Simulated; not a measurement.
# ZnS: rattled cells, part 2 of 2

This session takes ZnS and sets out to see what random moves of the atoms cost.

DFT r2SCAN, scalar-relativistic, plane waves, PAW. Earlier steps stand in the parts before.

### 8 rms move = 0.044 Å

File input.yaml:

```yaml
crystal:
  lattice:
    - [3.8227020304, 0.0, 0.0]
    - [-1.9113510152, 3.3105570694, 0.0]
    - [0.0, 0.0, 12.52]
  atoms:
    - { symbol: Zn, position: [-0.0046892605, -0.0066727296, -0.0007096175] }
    - { symbol: Zn, position: [0.0079456302, 0.023279966, 0.497505265] }
    - { symbol: Zn, position: [0.3191797538, 0.6516099501, 0.2505388595] }
    - { symbol: Zn, position: [0.6649514309, 0.330600345, 0.7520663388] }
    - { symbol: S, position: [0.0072706168, 0.0062386377, 0.1894577078] }
    - { symbol: S, position: [0.0035068295, -0.0040419142, 0.6875901804] }
    - { symbol: S, position: [0.3309163067, 0.6636450345, 0.43480802] }
    - { symbol: S, position: [0.6709186927, 0.3353407106, 0.938743246] }
basis:
  ecutwfc: 500
kpoints:
  mp_grid: { grid: [6, 6, 2] }
hamiltonian:
  xc: r2scan
scf:
  occupations: { method: gaussian, width: 0.05 }
output:
  forces: true
  stress: true
  eigenvalues: true
  write_density: true
  write_potential: true
  elf: true
  volumetric_format: npy
```

The run is started by

```console
$ dft run input.yaml --threads 2 --pin off --max-ram 5120MiB --backend cpu --events-out ev --progress --plain --runs-dir out
```

The log of the run:

```text
Warning: RAYON_NUM_THREADS=2 ignored (pool sized by the plan → 2); use --threads N
Engine: dft, aarch64-unknown-linux-gnu
Pseudopotentials: kind: paw
Pseudopotential: Zn, paw, valence charge 12, recommended cutoff 500 eV (meta_gga), Zn.paw
Pseudopotential: S, paw, valence charge 6, recommended cutoff 500 eV (meta_gga), S.paw
Functional definition: r2SCAN
  parameter k0 = 0.174
  parameter k1 = 0.065
  parameter a1 = 4.9479
  exchange = r2scan_x(k0 = k0, k1 = k1, a1 = a1)
  correlation = r2scan_c
Crystal: 8 atoms, lattice volume = 158.444 Å³
Basis set: ecut = 500 eV, 3927 PW (Γ), exchange–correlation on 120×120×384 points (64 copies of the dense FFT grid, shifted against one another)
Bands: 44, of which v1, the nominal top of the filled ones, is band 36 counted from 1 (35 counted from 0)
Symmetry: 1 space group operations
Space group: P1 (ITA 1), of the structure as read, at distance tolerance 5.4e-5 Å
k-points: 40 of 72 (time reversal used)
Non-local potential: Zn, projectors of the file, l = 0: 2, l = 1: 2, l = 2: 3, l = 3: 1
Non-local potential: S, projectors of the file, l = 0: 2, l = 1: 2, l = 2: 2
PAW form: soft (Blöchl's): semilocal exchange-correlation on the pseudo side does not see the compensation charge
PAW frozen core: Zn, regenerated for the run's functional (the file was generated under x = pbe(κ = 0.804, μ = 0.2195149727645171), c = pbe(β = 0.06672455060314922))
PAW frozen core: S, regenerated for the run's functional (the file was generated under x = pbe(κ = 0.804, μ = 0.2195149727645171), c = pbe(β = 0.06672455060314922))
PAW one-centre angular grid: Zn, 590 points (default); XC on 261 of its mesh's 2673 points in the sphere
PAW one-centre angular grid: S, 302 points (default); XC on 160 Gauss nodes
Initial density: superposition of atomic densities (neutral atoms: chi_scale 0, normalization atom), corrected by the library's trained network
Initial wavefunctions: pseudopotential atomic-orbital guess
Functional: x = r2scan, c = r2scan; τ floored in thin density (d = 2e-4 eV/Å³)
SCF iter   1: F=—  HF=-16933.725296 eV  |F-HF|=—  |Δ(HF+E_count)|=         —  Δρ=1.54e-2  dr2=1.86e-1  dr2_τ=2.59e-2  ethr=1.77e-3  ⟨swp⟩=9.2  Hψ=8754  notcnv=0
preconditioner: auto → Resta (q_TF=auto, 2.392 Å⁻¹)  ε∞=5.8  [insulator: Δε(μ)=2.630 eV  Ē_g=11.399 eV  σ=0.050 eV  W_gap=1.00  n_scr=38 (ndim 8)  ℏωp=25.0 eV  f_vac=0.035  D(μ)=0.00/eV (n_scr^D=0)  ε∞_Penn≈5.8]
SCF iter   2: F=—  HF=-16933.722672 eV  |F-HF|=—  |Δ(HF+E_count)|=   2.62e-3  Δρ=2.38e-3  dr2=5.48e-3  dr2_τ=1.06e-3  ethr=2.58e-4  ⟨swp⟩=2.8  Hψ=3686  notcnv=0  defer=102
SCF iter   3: F=—  HF=-16933.716312 eV  |F-HF|=—  |Δ(HF+E_count)|=   6.36e-3  Δρ=3.26e-3  dr2=7.81e-3  dr2_τ=5.82e-5  ethr=7.61e-6  ⟨swp⟩=2.0  Hψ=3157  notcnv=0  defer=102
SCF iter   4: F=—  HF=-16933.715690 eV  |F-HF|=—  |Δ(HF+E_count)|=   6.22e-4  Δρ=6.96e-4  dr2=4.16e-4  dr2_τ=1.51e-5  ethr=7.61e-6  ⟨swp⟩=2.0  Hψ=2888  notcnv=0  defer=102
SCF iter   5: F=—  HF=-16933.715749 eV  |F-HF|=—  |Δ(HF+E_count)|=   5.88e-5  Δρ=1.66e-4  dr2=3.59e-5  dr2_τ=9.61e-7  ethr=5.77e-7  ⟨swp⟩=2.0  Hψ=3098  notcnv=0  defer=102
SCF iter   6: F=—  HF=-16933.715676 eV  |F-HF|=—  |Δ(HF+E_count)|=   7.28e-5  Δρ=1.19e-4  dr2=1.32e-5  dr2_τ=1.31e-7  ethr=4.99e-8  ⟨swp⟩=2.0  Hψ=2938  notcnv=0  defer=102
SCF iter   7: F=—  HF=-16933.715668 eV  |F-HF|=—  |Δ(HF+E_count)|=   8.00e-6  Δρ=2.40e-5  dr2=8.05e-7  dr2_τ=6.01e-9  ethr=1.83e-8  ⟨swp⟩=2.0  Hψ=2936  notcnv=0  defer=102
SCF iter   8: F=—  HF=-16933.715669 eV  |F-HF|=—  |Δ(HF+E_count)|=   8.68e-7  Δρ=8.87e-6  dr2=1.12e-7  dr2_τ=1.72e-9  ethr=1.12e-9  ⟨swp⟩=2.0  Hψ=3038  notcnv=0  defer=102
SCF iter   9: F=-16933.715669 eV  HF=-16933.715669 eV  |F-HF|=1.54e-9  |Δ(HF+E_count)|=   2.42e-8  Δρ=2.53e-6  dr2=9.82e-9  dr2_τ=1.82e-10  ethr=1.39e-10  ⟨swp⟩=13.2  Hψ=12220  notcnv=0
SCF 1 converged in 9 iterations: F = -16933.715669 eV  dr2 = 9.82e-9
SCF converged after 9 iterations
Free energy (F): -16933.715669 eV
Harris-Foulkes:  -16933.715669 eV  (|F-HF|=1.54e-9)
Internal energy: -16933.715669 eV  (E = F + TS)
E sigma→0 (E₀):  -16933.715669 eV
Fermi energy:    6.828497 eV
--- Per-component energies (eV) ---
  E_band       = -13.292918
  E_kinetic    = 949.239472
  E_local      = -8207.387400  (includes V_loc(G=0)·N_el)
  E_nonlocal   = 2586.838867
  E_hartree    = 3442.895466
  E_xc         = -862.539960
  E_vxc        = -592.047211  (∫ρ·V_xc dr)
  E_paw        = -9840.199337  (= ΣΔE_a)
  E_vpaw       = -1665.027936  (= ΣTr[D̂ρ^β])
  E_aug_tail   = -0.000251  (compensation charges beyond the density's cutoff)
  E_vtau       = 29.296559  (kinetic-family band-sum trace: ∫τ·v_τ [+ j·A + Jᵃ·Aᵃ] dr)
  E_ewald      = -5001.392984
  E_core_change = -1.169542  (= ΣΔE_core)
  E_smearing   = -0.000000  (= −TS)
  E_closure    = 0.000000  (closes the sum)
  Σ components = -16933.715669   (vs F -16933.715669, Δ=0.00e0)
--- Forces (eV/Å), atoms counted from 1 ---
  atom   1  Zn     0.09705770     0.18320162     0.27084180
  atom   2  Zn     0.05535775    -0.56243059     0.23370503
  atom   3  Zn     0.18366196     0.43126101    -0.13827698
  atom   4  Zn     0.12116027    -0.01324213    -0.16287563
  atom   5  S     -0.19545576    -0.46790028    -0.37402848
  atom   6  S     -0.14094680     0.05127032    -0.12810322
  atom   7  S     -0.03127299     0.54616769     0.31671498
  atom   8  S     -0.08955868    -0.16832520    -0.01798395
  max |Σ_I F_I| component: 6.45e-6 eV/Å
--- Stress (GPa, compression-positive) ---
       -1.547662      -0.128777       0.235140
       -0.128776       0.418986       0.009232
        0.235140       0.009232      -0.940914
  P = ⅓ Tr σ = -0.6899 GPa (-6.899 kbar)
--- Band table (eV; the first three rows and the last of 40) ---
  k-point 0: bands = ["-8.2072", "-7.8491", "-7.6906", "-7.2539", "-1.0773", "-1.0483", "-1.0303", "-1.0134", "-0.9931", "-0.9773", "-0.9603", "-0.9445", "-0.9198", "-0.8940", "-0.8892", "-0.5330", "-0.5306", "-0.5189", "-0.5081", "-0.4714", "-0.4677", "-0.4517", "-0.4486", "-0.2994", "0.1094", "2.5484", "2.6884", "4.4818", "4.6489", "4.8597", "4.9945", "5.0215", "5.1075", "5.4306", "5.4372", "5.5036", "8.1534", "9.1469", "9.3802", "9.6204", "12.2417", "12.3112", "12.4004", "12.4398"]
  k-point 1: bands = ["-8.1096", "-8.0699", "-7.4241", "-7.3982", "-1.0689", "-1.0589", "-1.0320", "-1.0248", "-1.0071", "-0.9738", "-0.9527", "-0.9125", "-0.9074", "-0.8972", "-0.7416", "-0.7309", "-0.5314", "-0.5280", "-0.5193", "-0.5120", "-0.4644", "-0.4622", "-0.4566", "-0.4537", "1.0479", "1.0670", "4.3297", "4.3782", "4.5685", "4.6514", "4.7284", "4.8105", "5.2556", "5.3055", "5.3376", "5.4028", "8.9656", "8.9914", "9.2642", "9.3013", "12.1428", "12.2849", "12.3161", "12.4196"]
  k-point 2: bands = ["-8.0202", "-7.6957", "-7.5376", "-7.1524", "-1.0748", "-1.0433", "-1.0020", "-0.9900", "-0.9754", "-0.9307", "-0.9110", "-0.9042", "-0.8821", "-0.8682", "-0.8371", "-0.5633", "-0.5357", "-0.5219", "-0.5161", "-0.5078", "-0.4669", "-0.4623", "-0.4424", "-0.2479", "0.3791", "2.4314", "2.5210", "3.3537", "3.8948", "4.0620", "4.2062", "4.2527", "4.6603", "4.7677", "5.1865", "5.2730", "9.2574", "10.0969", "10.2655", "10.5879", "11.4838", "11.5857", "12.0704", "12.7076"]
  k-point 39: bands = ["-7.2539", "-7.2393", "-6.9796", "-6.9503", "-1.0197", "-1.0050", "-0.9232", "-0.9041", "-0.8921", "-0.8869", "-0.7363", "-0.7260", "-0.6955", "-0.6830", "-0.5811", "-0.5708", "-0.4907", "-0.4728", "-0.4257", "-0.4138", "-0.3291", "-0.3259", "-0.3045", "-0.2912", "0.4516", "0.5758", "0.9287", "0.9884", "2.9401", "2.9499", "3.3563", "3.3896", "3.9488", "3.9822", "4.3352", "4.3676", "9.4655", "9.5305", "9.8974", "9.9548", "10.5283", "10.6159", "12.3351", "12.4095"]
```

Wall time 35 s (2 threads of Arm Neoverse V2, shared host); peak memory 0.79 GiB.

Density in a lattice plane of the grid's cell (edges 3.82 and 12.52 Å, at 0.006 of the third edge), which holds Zn and S.

Ten even steps from '0' (0.02 e/Å³) to '9' (43.81 e/Å³):
```
00000000
00000000
00000000
00000000
00000000
00000000
00000000
00000000
00000000
81000001
00000000
00000000
00000000
00000000
00000000
00000000
00000000
00000000
00000000
91000001
```
Columns run along the first of these edges and rows up along the second, over one cell in 8 and 20 even steps from the bottom left corner. Atoms in the plane (fractional): Zn at (1.00, 1.00), Zn at (0.01, 0.50), S at (0.01, 0.19), S at (0.00, 0.69).

ELF in the same plane.

Ten even steps from ' ' (0.00) to '@' (0.86):
```
....::##%%%%--..
....--**##**--..
      ::--::    
====::........--
@@@@%%::..::##@@
  **@@==..==@@##
##@@@@==  --%%@@
%%%%++..    ==##
................
    ..==**==..  
  ..::##%%##::..
....--**##**--..
      ::--::    
++==..........==
@@@@%%::..::##@@
  **@@++..==@@##
##@@@@==  --%%@@
####==..    ==##
  ..............
    ..++##++::  
```
Columns run along the first of these edges and rows up along the second, over one cell in 8 and 20 even steps from the bottom left corner. Atoms in the plane (fractional): Zn at (1.00, 1.00), Zn at (0.01, 0.50), S at (0.01, 0.19), S at (0.00, 0.69).

Both are smooth fields of the valence electrons: close to the nuclei they are not physical.

The highest ELF values outside the cores: 0.90 on the S–Zn line, 0.8 Å from S.

### 9 Results of the scan

The scan, with free energies counted from the undisturbed cell:

| rms move (Å) | ΔE (meV/atom) | largest force (eV/Å) | shortest distance (Å) | pressure (GPa) | gap on the mesh (eV) |
| --- | --- | --- | --- | --- | --- |
| 0.000 | 0.0 | 0.04 | 2.34 | -0.9 | 2.69 |
| 0.044 | 8.3 | 0.63 | 2.26 | -0.7 | 2.65 |
| 0.127 | 74.2 | 2.20 | 2.13 | -0.8 | 2.42 |
| 0.254 | 303.0 | 4.90 | 1.96 | 3.9 | 1.72 |
| 0.403 | 874.8 | 18.72 | 1.68 | 23.7 | 1.45 |
| 0.414 | 648.5 | 8.14 | 1.87 | 18.5 | 1.49 |

### 10 Outcome

What follows sums up all 2 parts.

| quantity | value |
| --- | --- |
| costliest cell | 874.8 meV/atom at an rms move of 0.403 Å |

The cost runs from 8.3 to 874.8 meV/atom. Energy over the square of the rms move lies between 3.8 and 5.4 eV/Å² per atom; a harmonic solid under isotropic random moves would keep it roughly constant, while strain and close contacts change it. The gap on the mesh stays between 1.45 and 2.69 eV. Where forces pass 15 eV/Å atoms stand far too close, the PAW spheres overlap strongly and those numbers are rough.
